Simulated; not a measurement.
# BaSiGe: one candidate of a structure search, part 3 of 3

The task: take a trial cell of BaSiGe to zero force and stress.

DFT PBE, scalar-relativistic, plane waves, PAW. Earlier steps stand in the parts before.

**4. Changing settings: mp_grid.shift [0.5, 0.5, 0.5]**

Input file input.yaml:

```yaml
crystal:
  lattice:
    - [4.3771751496, 2.8e-09, 0.0]
    - [-2.1885875772, 3.7907448749, 0.0]
    - [0.0, 0.0, 4.9322882616]
  atoms:
    - { symbol: Ba, position: [0.0, 0.0, 0.0] }
    - { symbol: Si, position: [0.6666666667, 0.3333333333, 0.5] }
    - { symbol: Ge, position: [0.3333333333, 0.6666666667, 0.5] }
basis:
  ecutwfc: 420
kpoints:
  mp_grid: { grid: [12, 12, 10], shift: [0.5, 0.5, 0.5] }
hamiltonian:
  xc: pbe
scf:
  occupations: { method: gaussian, width: 0.1 }
output:
  forces: true
  eigenvalues: true
  stress: true
```

On the command line:

```console
> dft run input.yaml --threads 1 --pin off --max-ram 2560MiB --backend cpu --events-out ev --progress --plain --runs-dir out
```

Log, shortened:

```text
Warning: crystal.symmetry: narrowed to the stabiliser of the k-point mesh — unitary ops 12 → 4; excluded 8 operations that carry a point of the 12×12×10 mesh (shift [0.5, 0.5, 0.5]) off the mesh (the run samples exactly the mesh kpoints.mp_grid names, as under crystal.symmetry.detect: [...]
Warning: RAYON_NUM_THREADS=1 ignored (pool sized by the plan → 1); use --threads N
[...]
Pseudopotentials: kind: paw
Pseudopotential: Ba, paw, valence charge 10, recommended cutoff 420 eV (normal), Ba.paw
Pseudopotential: Si, paw, valence charge 4, recommended cutoff 420 eV (normal), Si.paw
[...]
--- Forces (eV/Å), atoms counted from 1 ---
  atom   1  Ba     0.00129135    -0.00074556     0.00000000
  atom   2  Si     0.00202076    -0.00116669     0.00000000
  atom   3  Ge    -0.00331228     0.00191234     0.00000000
[...]
--- Stress (GPa, compression-positive) ---
       -0.099038       0.099614       0.000000
        0.099614       0.015986       0.000000
        0.000000       0.000000       0.009493
  P = ⅓ Tr σ = -0.0245 GPa (-0.245 kbar)
--- Band table (eV; the first three rows and the last of 210) ---
  k-point 0: bands = ["-18.9700", "-15.7105", "-15.7103", "-15.6500", "-15.6493", "-15.6445", "-4.3401", "-4.0622", "-4.0273", "-1.9706", "5.4988", "6.5412", "6.8090", "7.4928", "8.7701", "10.4639", "10.6932", "12.1761"]
[...]
```

Wall time 26 s (1 thread of Intel Xeon Platinum 8375C at 2.90GHz (Ice Lake), shared host); peak memory 0.69 GiB.

```
    run     ending  energy change  pressure (GPa)  gap (eV)  force (eV/Å)  cycles     time
 step 3  converged              0             0.0      0.00          0.00       -  4.1 min
variant  converged  +0.2 meV/atom             0.0      0.00          0.00       7     26 s
```

Changing the k-point mesh hardly moves the energy: +0.2 meV/atom.

**5. Relaxation repeated from the relaxed cell**

Input file input.yaml:

```yaml
crystal:
  lattice:
    - [4.3771751496, 2.8e-09, 0.0]
    - [-2.1885875772, 3.7907448749, 0.0]
    - [0.0, 0.0, 4.9322882616]
  atoms:
    - { symbol: Ba, position: [0.0, 0.0, 0.0] }
    - { symbol: Si, position: [0.6666666667, 0.3333333333, 0.5] }
    - { symbol: Ge, position: [0.3333333333, 0.6666666667, 0.5] }
basis:
  ecutwfc: 420
kpoints:
  mp_grid: { grid: [12, 12, 10] }
hamiltonian:
  xc: pbe
scf:
  occupations: { method: gaussian, width: 0.1 }
output:
  forces: true
  stress: true
  eigenvalues: true
relax:
  adjacent_minimum: "off"
  f_tol: 0.01
  max_steps: 80
  cell: { stress_tol: 0.05 }
```

On the command line:

```console
> dft run input.yaml --threads 1 --pin off --max-ram 2560MiB --backend cpu --events-out ev --progress --plain --runs-dir out
```

Log, shortened:

```text
Warning: RAYON_NUM_THREADS=1 ignored (pool sized by the plan → 1); use --threads N
[...]
[... 5 set-up lines as earlier in the session ...]
[...]
Crystal: 3 atoms, lattice volume = 81.840 Å³
[...]
  F+E_penalty+E_count = -10881.50949912 eV   max|allowed force component| = 1.118e-16 eV/Å   (the final SCF, on the basis selected at the relaxed cell)
  cell:  # Å, volume = 81.8402 Å³
    - [4.377175149560999, 2.7856405786990145e-9, 0.0]
    - [-2.1885875771929353, 3.7907448749409554, 0.0]
    - [0.0, 0.0, 4.9322882616]
  atoms:
    - { symbol: Ba, position: [0.0, 0.0, 0.0] }
    - { symbol: Si, position: [0.6666666666666667, 0.33333333333333337, 0.5] }
    - { symbol: Ge, position: [0.33333333333333337, 0.6666666666666667, 0.5] }
```

Wall time 43 s (1 thread of Intel Xeon Platinum 8375C at 2.90GHz (Ice Lake), shared host); peak memory 0.61 GiB.

The steps of the relaxation:

```csv
step,energy from step 1 (eV/cell),largest force component (eV/Å),pressure (GPa),volume (Å³)
1,0.0000,0.0000,0.01,81.84
2,0.0000,0.0000,0.01,81.84
```

Step 1 is the start. Step 2 repeats the geometry before it on a plane-wave basis chosen anew for that cell, so its energy need not be comparable with the rows above.

|  | before | after | change |
| --- | --- | --- | --- |
| a (Å) | 4.377 | 4.377 | 0.0 % |
| b (Å) | 4.377 | 4.377 | 0.0 % |
| c (Å) | 4.932 | 4.932 | 0.0 % |
| volume (Å³/atom) | 27.28 | 27.28 | 0.0 % |
| shortest distance (Å) | 2.527 | 2.527 | 0.0 % |
| space group (0.01 Å) | P-6m2 | P-6m2 | same |

Forces and stress were held to the start's 12 operations: a distortion of lower symmetry was not tested.

**6. Summary of results**

This closing draws on all 3 parts. Changes of volume or cell count from the first structure of part 1.

| quantity | value |
| --- | --- |
| symmetry at the end (tolerance 0.05 Å) | space group P-6m2 (No. 187) |
| conventional cell | a = 4.377 Å, b = 4.377 Å, c = 4.932 Å, α = 90.00°, β = 90.00°, γ = 120.00° |
| volume | 27.28 Å³/atom |
| energy over the elements | -0.39 eV/atom |
| gap on the mesh | none (metal) |

**Reading.** The space group P-6m2 (No. 187) is kept, and the volume per atom grows by 8.4 % from the first guess. A negative formation energy is needed for stability but isn't enough; other structures and compounds were not set against it here. No finished test with a distortion of lower symmetry is shown, so the end may be a saddle point.
